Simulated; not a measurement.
# In2O3: energy landscapes, part 2 of 4

Aim: for In2O3, disturb the structure and relax it again.

DFT LDA, scalar-relativistic, plane waves, PAW. The steps go on from the part before.

### 5 Relaxation of the disturbed structure

Input file input.yaml:

```yaml
crystal:
  lattice:
    - [2.7308925936, 1.576681574, 4.7907163937]
    - [-2.7308925936, 1.576681574, 4.7907163937]
    - [0.0, -3.1533631481, 4.7907163937]
  atoms:
    - { symbol: In, position: [0.3654017568, 0.3632311825, 0.3204169637] }
    - { symbol: In, position: [0.1500460856, 0.1478755113, 0.1050612925] }
    - { symbol: In, position: [0.6500460856, 0.6478755113, 0.6050612925] }
    - { symbol: In, position: [0.8654017568, 0.8632311825, 0.8204169637] }
    - { symbol: O, position: [0.5403834658, 0.9507650221, 0.2748405813] }
    - { symbol: O, position: [0.2448507192, 0.5418305153, 0.9793078347] }
    - { symbol: O, position: [0.9493179726, 0.2462977687, 0.5703733279] }
    - { symbol: O, position: [0.4493179726, 0.0418305153, 0.7748405813] }
    - { symbol: O, position: [0.7448507192, 0.4507650221, 0.0703733279] }
    - { symbol: O, position: [0.0403834658, 0.7462977687, 0.4793078347] }
basis:
  ecutwfc: 420
kpoints:
  mp_grid: { grid: [6, 6, 6] }
hamiltonian:
  xc: lda
scf:
  occupations: { method: gaussian, width: 0.05 }
output:
  forces: true
  stress: true
  eigenvalues: true
relax:
  adjacent_minimum: "off"
  f_tol: 0.01
  max_steps: 80
  cell: { stress_tol: 0.1 }
```

Command:

```
> dft run input.yaml --threads 2 --pin off --max-ram 5120MiB --backend cpu --events-out ev --progress --plain --runs-dir out
```

The program printed:

```text
Warning: RAYON_NUM_THREADS=2 ignored (pool sized by the plan → 2); use --threads N
Engine: dft, x86_64-unknown-linux-gnu
Pseudopotentials: kind: paw
Pseudopotential: In, paw, valence charge 13, recommended cutoff 420 eV (normal), In.paw
Pseudopotential: O, paw, valence charge 6, recommended cutoff 420 eV (normal), O.paw
Functional definition: SPW92
  exchange = slater_x
  correlation = pw_c
Crystal: 10 atoms, lattice volume = 123.766 Å³
Basis set: ecut = 420 eV, 2417 PW (Γ)
Bands: 54, of which v1, the nominal top of the filled ones, is band 44 counted from 1 (43 counted from 0)
Symmetry: 1 space group operations
Space group: P1 (ITA 1), of the structure as read, at distance tolerance 5.0e-5 Å
k-points: 112 of 216 (time reversal used)
Non-local potential: In, projectors of the file, l = 0: 2, l = 1: 2, l = 2: 2, l = 3: 2
Non-local potential: O, projectors of the file, l = 0: 2, l = 1: 2, l = 2: 1
PAW form: soft (Blöchl's): semilocal exchange-correlation on the pseudo side does not see the compensation charge
PAW frozen core: In, regenerated for the run's functional, and the local potential with it (the file was generated under x = pbe(κ = 0.804, μ = 0.2195149727645171), c = pbe(β = 0.06672455060314922))
PAW frozen core: O, regenerated for the run's functional, and the local potential with it (the file was generated under x = pbe(κ = 0.804, μ = 0.2195149727645171), c = pbe(β = 0.06672455060314922))
PAW one-centre angular grid: In, 590 points (default); XC on 64 Gauss nodes
PAW one-centre angular grid: O, 110 points (default); XC on 64 Gauss nodes
Initial density: superposition of atomic densities (neutral atoms: chi_scale 0, normalization atom), corrected by the library's trained network
Initial wavefunctions: pseudopotential atomic-orbital guess
Functional: x = slater, c = lda
SCF iter   1: F=—  HF=-25159.607573 eV  |F-HF|=—  |Δ(HF+E_count)|=         —  Δρ=1.96e-2  dr2=4.00e-1  ethr=1.77e-3  ⟨swp⟩=6.2  Hψ=26222  notcnv=0  defer=46
preconditioner: auto → Resta (q_TF=auto, 2.578 Å⁻¹)  ε∞=4.8  [insulator: Δε(μ)=1.056 eV  Ē_g=16.134 eV  σ=0.050 eV  W_gap=1.00  n_scr=32 (ndim 8)  ℏωp=31.3 eV  f_vac=0.017  D(μ)=0.00/eV (n_scr^D=0)  ε∞_Penn≈4.8]
SCF iter   2: F=—  HF=-25159.496648 eV  |F-HF|=—  |Δ(HF+E_count)|=   1.11e-1  Δρ=5.31e-3  dr2=1.54e-2  ethr=4.54e-4  ⟨swp⟩=2.2  Hψ=9666  notcnv=0  defer=572
SCF iter   3: F=—  HF=-25159.491477 eV  |F-HF|=—  |Δ(HF+E_count)|=   5.17e-3  Δρ=2.12e-3  dr2=3.46e-3  ethr=1.74e-5  ⟨swp⟩=2.4  Hψ=10933  notcnv=0  defer=572
SCF iter   4: F=—  HF=-25159.490351 eV  |F-HF|=—  |Δ(HF+E_count)|=   1.13e-3  Δρ=5.17e-4  dr2=2.23e-4  ethr=3.94e-6  ⟨swp⟩=2.0  Hψ=9911  notcnv=0  defer=572
SCF iter   5: F=—  HF=-25159.490343 eV  |F-HF|=—  |Δ(HF+E_count)|=   7.59e-6  Δρ=3.50e-4  dr2=1.27e-4  ethr=2.53e-7  ⟨swp⟩=2.0  Hψ=10374  notcnv=0  defer=572
SCF iter   6: F=—  HF=-25159.490318 eV  |F-HF|=—  |Δ(HF+E_count)|=   2.48e-5  Δρ=6.53e-5  dr2=4.28e-6  ethr=1.45e-7  ⟨swp⟩=2.0  Hψ=8329  notcnv=0  defer=572
SCF iter   7: F=—  HF=-25159.490319 eV  |F-HF|=—  |Δ(HF+E_count)|=   1.09e-6  Δρ=2.30e-5  dr2=6.16e-7  ethr=4.87e-9  ⟨swp⟩=2.0  Hψ=7432  notcnv=0  defer=572
SCF iter   8: F=—  HF=-25159.490319 eV  |F-HF|=—  |Δ(HF+E_count)|=   7.44e-8  Δρ=1.17e-5  dr2=1.48e-7  ethr=1.14e-10  ⟨swp⟩=10.9  Hψ=29529  notcnv=0
SCF iter   9: F=-25159.490319 eV  HF=-25159.490319 eV  |F-HF|=1.32e-9  |Δ(HF+E_count)|=   2.08e-8  Δρ=2.20e-6  dr2=7.54e-9  ethr=1.14e-10  ⟨swp⟩=4.0  Hψ=18358  notcnv=0
SCF 1 converged in 9 iterations: F = -25159.490319 eV  dr2 = 7.54e-9
relax step   1: F+E_penalty+E_count = -25159.49031931 eV  Δ(F+E_penalty+E_count) = +0.000e0 eV  max|allowed force component| = 3.407e0 eV/Å  Δτ_max = 0.0000 Å  P = +8.913 GPa  Ω = 123.766 Å³  (9 SCF iters, dr2 threshold 1.00e-7 eV, accepted)
Crystal: 10 atoms, lattice volume = 124.163 Å³
Basis set: ecut = 420 eV, 2425 PW (Γ)
Initial density: handed on by an earlier stage of this run
Initial wavefunctions: those handed on with the density
iter 1 solved again at ethr=1.28e-4 eV; its pass at ethr=3.10e-3 eV (dr2=1.12e-1 eV) is discarded
SCF iter   1: F=—  HF=-25160.710292 eV  |F-HF|=—  |Δ(HF+E_count)|=         —  Δρ=1.18e-2  dr2=1.07e-1  ethr=1.28e-4  ⟨swp⟩=2.3  Hψ=28295  notcnv=0
preconditioner: auto → Resta (q_TF=auto, 2.576 Å⁻¹)  ε∞=4.7  [insulator: Δε(μ)=1.159 eV  Ē_g=16.180 eV  σ=0.050 eV  W_gap=1.00  n_scr=32 (ndim 8)  ℏωp=31.3 eV  f_vac=0.014  D(μ)=0.00/eV (n_scr^D=0)  ε∞_Penn≈4.7]
SCF iter   2: F=—  HF=-25160.672958 eV  |F-HF|=—  |Δ(HF+E_count)|=   3.73e-2  Δρ=4.30e-3  dr2=1.24e-2  ethr=1.22e-4  ⟨swp⟩=2.0  Hψ=11428  notcnv=0
SCF iter   3: F=—  HF=-25160.669793 eV  |F-HF|=—  |Δ(HF+E_count)|=   3.17e-3  Δρ=1.67e-3  dr2=2.16e-3  ethr=1.41e-5  ⟨swp⟩=2.0  Hψ=10167  notcnv=0
SCF iter   4: F=—  HF=-25160.669623 eV  |F-HF|=—  |Δ(HF+E_count)|=   1.70e-4  Δρ=5.84e-4  dr2=3.49e-4  ethr=2.46e-6  ⟨swp⟩=2.9  Hψ=10960  notcnv=0
SCF iter   5: F=—  HF=-25160.669629 eV  |F-HF|=—  |Δ(HF+E_count)|=   6.44e-6  Δρ=3.17e-4  dr2=1.02e-4  ethr=3.96e-7  ⟨swp⟩=2.0  Hψ=8024  notcnv=0
SCF iter   6: F=—  HF=-25160.669608 eV  |F-HF|=—  |Δ(HF+E_count)|=   2.14e-5  Δρ=5.16e-5  dr2=3.42e-6  ethr=1.16e-7  ⟨swp⟩=2.0  Hψ=8258  notcnv=0
SCF iter   7: F=-25160.669608 eV  HF=-25160.669608 eV  |F-HF|=1.95e-7  |Δ(HF+E_count)|=   2.79e-7  Δρ=1.92e-5  dr2=3.63e-7  ethr=1.14e-9  ⟨swp⟩=6.0  Hψ=26173  notcnv=0
SCF 2 converged in 7 iterations: F = -25160.669608 eV  dr2 = 3.63e-7
relax step   2: F+E_penalty+E_count = -25160.66960807 eV  Δ(F+E_penalty+E_count) = -1.179e0 eV  max|allowed force component| = 1.606e0 eV/Å  Δτ_max = 0.0675 Å  P = +2.347 GPa  Ω = 124.163 Å³  energy of the carried Pulay correction = -2.179e-3 eV  (7 SCF iters, dr2 threshold 1.00e-6 eV, accepted)
Crystal: 10 atoms, lattice volume = 123.247 Å³
Basis set: ecut = 420 eV, 2407 PW (Γ)
iter 1 solved again at ethr=3.56e-4 eV; its pass at ethr=3.10e-3 eV (dr2=3.14e-1 eV) is discarded
SCF iter   1: F=—  HF=-25161.503612 eV  |F-HF|=—  |Δ(HF+E_count)|=         —  Δρ=2.14e-2  dr2=3.16e-1  ethr=3.56e-4  ⟨swp⟩=2.2  Hψ=29234  notcnv=0
preconditioner: auto → Resta (q_TF=auto, 2.579 Å⁻¹)  ε∞=4.7  [insulator: Δε(μ)=1.311 eV  Ē_g=16.316 eV  σ=0.050 eV  W_gap=1.00  n_scr=32 (ndim 8)  ℏωp=31.4 eV  f_vac=0.015  D(μ)=0.00/eV (n_scr^D=0)  ε∞_Penn≈4.7]
SCF iter   2: F=—  HF=-25161.383185 eV  |F-HF|=—  |Δ(HF+E_count)|=   1.20e-1  Δρ=8.53e-3  dr2=4.66e-2  ethr=3.56e-4  ⟨swp⟩=2.1  Hψ=11480  notcnv=0
SCF iter   3: F=—  HF=-25161.370422 eV  |F-HF|=—  |Δ(HF+E_count)|=   1.28e-2  Δρ=2.67e-3  dr2=6.98e-3  ethr=5.29e-5  ⟨swp⟩=2.0  Hψ=11426  notcnv=0
SCF iter   4: F=—  HF=-25161.369714 eV  |F-HF|=—  |Δ(HF+E_count)|=   7.08e-4  Δρ=1.06e-3  dr2=1.20e-3  ethr=7.94e-6  ⟨swp⟩=2.0  Hψ=7711  notcnv=0
SCF iter   5: F=—  HF=-25161.369696 eV  |F-HF|=—  |Δ(HF+E_count)|=   1.79e-5  Δρ=4.22e-4  dr2=2.10e-4  ethr=1.37e-6  ⟨swp⟩=2.0  Hψ=7915  notcnv=0
SCF iter   6: F=—  HF=-25161.369659 eV  |F-HF|=—  |Δ(HF+E_count)|=   3.71e-5  Δρ=1.15e-4  dr2=1.76e-5  ethr=2.39e-7  ⟨swp⟩=2.0  Hψ=8047  notcnv=0
SCF iter   7: F=—  HF=-25161.369658 eV  |F-HF|=—  |Δ(HF+E_count)|=   1.52e-6  Δρ=3.94e-5  dr2=2.06e-6  ethr=2.00e-8  ⟨swp⟩=3.0  Hψ=10976  notcnv=0
SCF iter   8: F=-25161.369657 eV  HF=-25161.369658 eV  |F-HF|=6.46e-7  |Δ(HF+E_count)|=   1.05e-7  Δρ=2.93e-5  dr2=8.74e-7  ethr=1.14e-9  ⟨swp⟩=6.8  Hψ=23706  notcnv=0
SCF 3 converged in 8 iterations: F = -25161.369657 eV  dr2 = 8.74e-7
relax step   3: F+E_penalty+E_count = -25161.36965697 eV  Δ(F+E_penalty+E_count) = -7.000e-1 eV  max|allowed force component| = 3.632e-2 eV/Å  Δτ_max = 0.1323 Å  P = +0.794 GPa  Ω = 123.247 Å³  energy of the carried Pulay correction = +2.859e-3 eV  (8 SCF iters, dr2 threshold 1.00e-6 eV, accepted)
Crystal: 10 atoms, lattice volume = 123.850 Å³
iter 1 solved again at ethr=9.85e-7 eV; its pass at ethr=3.10e-3 eV (dr2=8.66e-4 eV) is discarded
SCF iter   1: F=—  HF=-25161.368241 eV  |F-HF|=—  |Δ(HF+E_count)|=         —  Δρ=9.64e-4  dr2=8.44e-4  ethr=9.85e-7  ⟨swp⟩=2.5  Hψ=26084  notcnv=0
preconditioner: auto → Resta (q_TF=auto, 2.577 Å⁻¹)  ε∞=4.7  [insulator: Δε(μ)=1.278 eV  Ē_g=16.235 eV  σ=0.050 eV  W_gap=1.00  n_scr=32 (ndim 8)  ℏωp=31.3 eV  f_vac=0.015  D(μ)=0.00/eV (n_scr^D=0)  ε∞_Penn≈4.7]
SCF iter   2: F=—  HF=-25161.367996 eV  |F-HF|=—  |Δ(HF+E_count)|=   2.45e-4  Δρ=3.23e-4  dr2=8.83e-5  ethr=9.59e-7  ⟨swp⟩=3.0  Hψ=10973  notcnv=0
SCF iter   3: F=—  HF=-25161.367974 eV  |F-HF|=—  |Δ(HF+E_count)|=   2.22e-5  Δρ=1.41e-4  dr2=2.27e-5  ethr=1.00e-7  ⟨swp⟩=2.0  Hψ=10304  notcnv=0
SCF iter   4: F=—  HF=-25161.367969 eV  |F-HF|=—  |Δ(HF+E_count)|=   5.04e-6  Δρ=4.17e-5  dr2=2.91e-6  ethr=2.58e-8  ⟨swp⟩=2.3  Hψ=11034  notcnv=0
SCF iter   5: F=—  HF=-25161.367969 eV  |F-HF|=—  |Δ(HF+E_count)|=   2.50e-7  Δρ=3.86e-5  dr2=1.50e-6  ethr=1.14e-9  ⟨swp⟩=7.1  Hψ=24344  notcnv=0
SCF iter   6: F=-25161.367968 eV  HF=-25161.367968 eV  |F-HF|=8.16e-9  |Δ(HF+E_count)|=   2.98e-7  Δρ=7.42e-6  dr2=5.71e-8  ethr=1.14e-9  ⟨swp⟩=5.0  Hψ=22149  notcnv=0
SCF 4 converged in 6 iterations: F = -25161.367968 eV  dr2 = 5.71e-8
relax step   4: F+E_penalty+E_count = -25161.36796829 eV  Δ(F+E_penalty+E_count) = +1.689e-3 eV  max|allowed force component| = 1.159e-2 eV/Å  Δτ_max = 0.0038 Å  P = -0.187 GPa  Ω = 123.850 Å³  energy of the carried Pulay correction = -4.609e-4 eV  (6 SCF iters, dr2 threshold 1.00e-6 eV, accepted)
Crystal: 10 atoms, lattice volume = 123.727 Å³
iter 1 solved again at ethr=3.27e-8 eV; its pass at ethr=3.10e-3 eV (dr2=2.88e-5 eV) is discarded
SCF iter   1: F=—  HF=-25161.368749 eV  |F-HF|=—  |Δ(HF+E_count)|=         —  Δρ=1.75e-4  dr2=2.84e-5  ethr=3.27e-8  ⟨swp⟩=2.1  Hψ=23400  notcnv=0
preconditioner: auto → Resta (q_TF=auto, 2.578 Å⁻¹)  ε∞=4.7  [insulator: Δε(μ)=1.292 eV  Ē_g=16.248 eV  σ=0.050 eV  W_gap=1.00  n_scr=32 (ndim 8)  ℏωp=31.3 eV  f_vac=0.015  D(μ)=0.00/eV (n_scr^D=0)  ε∞_Penn≈4.7]
SCF iter   2: F=—  HF=-25161.368741 eV  |F-HF|=—  |Δ(HF+E_count)|=   8.13e-6  Δρ=5.24e-5  dr2=2.31e-6  ethr=3.23e-8  ⟨swp⟩=2.2  Hψ=10111  notcnv=0
SCF iter   3: F=—  HF=-25161.368740 eV  |F-HF|=—  |Δ(HF+E_count)|=   4.67e-7  Δρ=2.49e-5  dr2=6.40e-7  ethr=2.63e-9  ⟨swp⟩=2.0  Hψ=10336  notcnv=0
SCF iter   4: F=-25161.368740 eV  HF=-25161.368740 eV  |F-HF|=1.98e-8  |Δ(HF+E_count)|=   9.14e-8  Δρ=6.90e-6  dr2=6.03e-8  ethr=1.32e-10  ⟨swp⟩=2.8  Hψ=23415  notcnv=0
SCF 5 converged in 4 iterations: F = -25161.368740 eV  dr2 = 6.03e-8
relax step   5: F+E_penalty+E_count = -25161.36874029 eV  Δ(F+E_penalty+E_count) = -7.720e-4 eV  max|allowed force component| = 1.184e-3 eV/Å  Δτ_max = 0.0007 Å  P = -0.000 GPa  Ω = 123.727 Å³  energy of the carried Pulay correction = +2.146e-4 eV  (4 SCF iters, dr2 threshold 1.16e-7 eV, accepted)
Initial wavefunctions: pseudopotential atomic-orbital guess (no wavefunctions were taken with the density)
iter 1 solved again at ethr=1.13e-8 eV; its pass at ethr=3.10e-3 eV (dr2=9.97e-6 eV) is discarded
SCF iter   1: F=—  HF=-25161.368697 eV  |F-HF|=—  |Δ(HF+E_count)|=         —  Δρ=7.11e-6  dr2=6.08e-8  ethr=1.13e-8  ⟨swp⟩=3.9  Hψ=42634  notcnv=0
preconditioner: auto → Resta (q_TF=auto, 2.578 Å⁻¹)  ε∞=4.7  [insulator: Δε(μ)=1.291 eV  Ē_g=16.247 eV  σ=0.050 eV  W_gap=1.00  n_scr=32 (ndim 8)  ℏωp=31.3 eV  f_vac=0.015  D(μ)=0.00/eV (n_scr^D=0)  ε∞_Penn≈4.7]
SCF iter   2: F=—  HF=-25161.368695 eV  |F-HF|=—  |Δ(HF+E_count)|=   1.82e-6  Δρ=4.01e-6  dr2=2.35e-8  ethr=6.91e-11  ⟨swp⟩=2.0  Hψ=10689  notcnv=0
SCF iter   3: F=—  HF=-25161.368695 eV  |F-HF|=—  |Δ(HF+E_count)|=  8.00e-10  Δρ=2.54e-6  dr2=8.96e-9  ethr=2.67e-11  ⟨swp⟩=2.3  Hψ=8377  notcnv=0
SCF iter   4: F=-25161.368695 eV  HF=-25161.368695 eV  |F-HF|=2.87e-10  |Δ(HF+E_count)|=  6.33e-10  Δρ=6.25e-7  dr2=3.79e-10  ethr=1.00e-12  ⟨swp⟩=4.4  Hψ=25978  notcnv=0
SCF 6 converged in 4 iterations: F = -25161.368695 eV  dr2 = 3.79e-10
relax step   6: F+E_penalty+E_count = -25161.36869541 eV  Δ(F+E_penalty+E_count) = +4.488e-5 eV  max|allowed force component| = 1.205e-3 eV/Å  Δτ_max = 0.0000 Å  P = +0.041 GPa  Ω = 123.727 Å³  stress off target by 7.34e-2 GPa  SCF on the basis re-selected at this cell (its energy is not comparable with the rows above)  (4 SCF iters)
basis re-selected at this cell: Δ(F+E_penalty+E_count) = +4.488e-5 eV, ΔP = +0.042 GPa vs the last step (what re-selecting the basis moved, of the pressure what is left beyond the Pulay correction that the steps carried, after the strain that the cell walked since its last selection, with what the two solves' SCF thresholds leave and, on support functions, any second-order correction that the steps lacked; it is no measure of the basis error at this ecutwfc). This SCF's stress stands 7.34e-2 GPa from its target on what of the cell is left free (relax.cell.stress_tol is 1.00e-1 GPa) and its largest allowed force component is 1.20e-3 eV/Å (relax.f_tol is 1.00e-2 eV/Å): within both
SCF converged after 4 iterations
Free energy (F): -25161.368695 eV
Harris-Foulkes:  -25161.368695 eV  (|F-HF|=2.87e-10)
Internal energy: -25161.368695 eV  (E = F + TS)
E sigma→0 (E₀):  -25161.368695 eV
Fermi energy:    9.543897 eV
--- Per-component energies (eV) ---
  E_band       = 35.653560
  E_kinetic    = 2033.235796
  E_local      = -5803.621747  (includes V_loc(G=0)·N_el)
  E_nonlocal   = 1797.712998
  E_hartree    = 2218.677020
  E_xc         = -1283.588061
  E_vxc        = -958.252505  (∫ρ·V_xc dr)
  E_paw        = -16968.943395  (= ΣΔE_a)
  E_vpaw       = -1470.790301  (= ΣTr[D̂ρ^β])
  E_aug_tail   = 0.014845  (compensation charges beyond the density's cutoff)
  E_ewald      = -7156.575826
  E_core_change = 1.719675  (= ΣΔE_core)
  E_smearing   = -0.000000  (= −TS)
  E_closure    = 0.000000  (closes the sum)
  Σ components = -25161.368695   (vs F -25161.368695, Δ=0.00e0)
--- Forces (eV/Å), atoms counted from 1 ---
  atom   1  In     0.00014086    -0.00017754     0.00077882
  atom   2  In     0.00004189     0.00028766    -0.00095521
  atom   3  In    -0.00023105     0.00011357    -0.00120498
  atom   4  In     0.00003735    -0.00033358     0.00108619
  atom   5  O      0.00043628    -0.00005955     0.00012471
  atom   6  O     -0.00030203     0.00065422     0.00015887
  atom   7  O     -0.00039726    -0.00052692     0.00000873
  atom   8  O     -0.00051919     0.00000271     0.00001347
  atom   9  O      0.00030697    -0.00066801    -0.00006346
  atom  10  O      0.00048618     0.00070841     0.00005270
  max |Σ_I F_I| component: 9.83e-7 eV/Å
--- Stress (GPa, compression-positive) ---
        0.023671       0.000000       0.000186
        0.000000       0.027239      -0.000074
        0.000186      -0.000074       0.073370
  P = ⅓ Tr σ = 0.0414 GPa (0.414 kbar)
--- Band table (eV; the first three rows and the last of 112) ---
  k-point 0: bands = ["-8.6719", "-7.6914", "-7.6913", "-7.4490", "-7.4490", "-7.3493", "-3.3663", "-3.3663", "-3.1894", "-3.1893", "-3.1869", "-3.0502", "-3.0221", "-3.0221", "-2.9694", "-2.9694", "-2.9062", "-2.9062", "-2.7746", "-2.7746", "-2.7630", "-2.7607", "-2.4429", "-2.4429", "-1.6576", "-1.6575", "3.0421", "3.3606", "4.6765", "4.6766", "5.4207", "5.7698", "6.1192", "6.1193", "6.2560", "8.0853", "8.0854", "8.3567", "8.4918", "8.4919", "8.6156", "8.6156", "8.8659", "8.8660", "10.1875", "14.3038", "15.1320", "16.0760", "18.1423", "18.1425", "18.2922", "18.3346", "18.6801", "18.6802"]
  k-point 1: bands = ["-8.5874", "-7.6810", "-7.6746", "-7.5247", "-7.4675", "-7.3804", "-3.3484", "-3.3328", "-3.2161", "-3.2007", "-3.1638", "-3.0684", "-3.0075", "-2.9998", "-2.9921", "-2.9746", "-2.9195", "-2.9054", "-2.8018", "-2.7723", "-2.7706", "-2.6699", "-2.4736", "-2.4241", "-1.7889", "-1.6997", "3.1648", "3.3619", "4.3476", "5.0611", "5.2215", "5.9258", "6.2620", "6.5361", "6.7268", "7.3025", "7.9428", "7.9912", "8.3619", "8.3870", "8.6337", "8.6805", "8.7008", "8.8356", "11.0651", "14.6328", "14.9965", "15.8006", "17.1443", "17.5862", "18.4514", "18.5261", "19.2482", "19.2699"]
  k-point 2: bands = ["-8.3571", "-7.7443", "-7.6429", "-7.6251", "-7.5177", "-7.4546", "-3.3225", "-3.2763", "-3.2167", "-3.1931", "-3.1378", "-3.0912", "-3.0495", "-3.0255", "-2.9817", "-2.9692", "-2.9149", "-2.8916", "-2.8453", "-2.7740", "-2.7658", "-2.6026", "-2.4294", "-2.3720", "-2.0427", "-1.8496", "3.4116", "3.6517", "3.9032", "5.1306", "5.6458", "6.1136", "6.2743", "6.7353", "7.1307", "7.2780", "7.5499", "7.6381", "8.2051", "8.2422", "8.2578", "8.3522", "8.7520", "8.8968", "12.4916", "14.7628", "14.8950", "15.1203", "16.6837", "17.2116", "18.1808", "18.7781", "18.9854", "19.1391"]
  k-point 111: bands = ["-8.0561", "-8.0561", "-7.5733", "-7.5733", "-7.5732", "-7.5732", "-3.2470", "-3.2469", "-3.2347", "-3.2347", "-3.2347", "-3.2347", "-3.0439", "-3.0439", "-3.0439", "-3.0439", "-2.7934", "-2.7934", "-2.7934", "-2.7934", "-2.6583", "-2.6583", "-2.1509", "-2.1509", "-2.1509", "-2.1509", "3.6776", "3.6777", "5.1657", "5.1657", "5.8565", "5.8565", "5.8565", "5.8565", "6.7804", "6.7804", "7.7413", "7.7413", "7.7413", "7.7413", "8.6970", "8.6970", "8.6971", "8.6971", "13.3067", "13.3068", "16.0755", "16.0756", "17.0461", "17.0461", "18.6010", "18.6010", "18.6011", "18.6011"]
--- Relaxed structure (5 steps of the walk, 5 accepted, 1 SCFs on fresh bases) ---
  F+E_penalty+E_count = -25161.36869541 eV   max|allowed force component| = 1.205e-3 eV/Å   (the final SCF, on the basis selected at the relaxed cell)
  cell:  # Å, volume = 123.7267 Å³
    - [2.731017217137357, 1.576738660910439, 4.788824628607977]
    - [-2.73103115429253, 1.5767337634894165, 4.788834185121775]
    - [-1.120986860467869e-5, -3.1534550201959735, 4.7888236789020855]
  atoms:
    - { symbol: In, position: [0.3576986281002113, 0.3577030997296845, 0.35769703001800157] }
    - { symbol: In, position: [0.1423001779596923, 0.14230091924680038, 0.14230480619401026] }
    - { symbol: In, position: [0.6423044578078675, 0.6422986524324918, 0.642303571425895] }
    - { symbol: In, position: [0.8576996713769185, 0.8577003304721564, 0.8576946364037955] }
    - { symbol: O, position: [0.5455220526420697, 0.9544764872140552, 0.24999896372840458] }
    - { symbol: O, position: [0.24999918666668852, 0.5455163526506488, 0.9544802835842584] }
    - { symbol: O, position: [0.9544841667259024, 0.24999932272291486, 0.54551947820728] }
    - { symbol: O, position: [0.45447712107109095, 0.045521119911386854, 0.7500004784774297] }
    - { symbol: O, position: [0.7500016270816114, 0.45448242709041653, 0.04551853052465982] }
    - { symbol: O, position: [0.04551291056794671, 0.7500012883294431, 0.4544822216362645] }
```

Run time: 2.1 min. Hardware: 2 threads of Intel Xeon 6975P-C (Granite Rapids), shared host; peak memory 0.82 GiB.

The steps of the relaxation:

```
step  energy from step 1 (eV/cell)  largest force component (eV/Å)  pressure (GPa)  volume (Å³)
   1                        0.0000                          3.4068            8.91       123.77
   2                       -1.1793                          1.6058            2.35       124.16
   3                       -1.8793                          0.0363            0.79       123.25
   4                       -1.8776                          0.0116           -0.19       123.85
   5                       -1.8784                          0.0012            0.00       123.73
   6                       -1.8784                          0.0012            0.04       123.73
```

Step 1 is the start. Step 6 repeats the geometry before it on a plane-wave basis chosen anew for that cell, so its energy need not be comparable with the rows above.

|  | before | after | change |
| --- | --- | --- | --- |
| a (Å) | 5.735 | 5.734 | 0.0 % |
| b (Å) | 5.735 | 5.734 | 0.0 % |
| c (Å) | 5.735 | 5.734 | 0.0 % |
| α (°) | 56.87 | 56.89 | 0.0 % |
| β (°) | 56.87 | 56.89 | 0.0 % |
| γ (°) | 56.87 | 56.89 | 0.0 % |
| volume (Å³/atom) | 12.38 | 12.37 | 0.0 % |
| shortest distance (Å) | 1.862 | 2.110 | +13.3 % |
| space group (0.01 Å) | P1 | R-3c | changed |

[end of part 2 of 4]
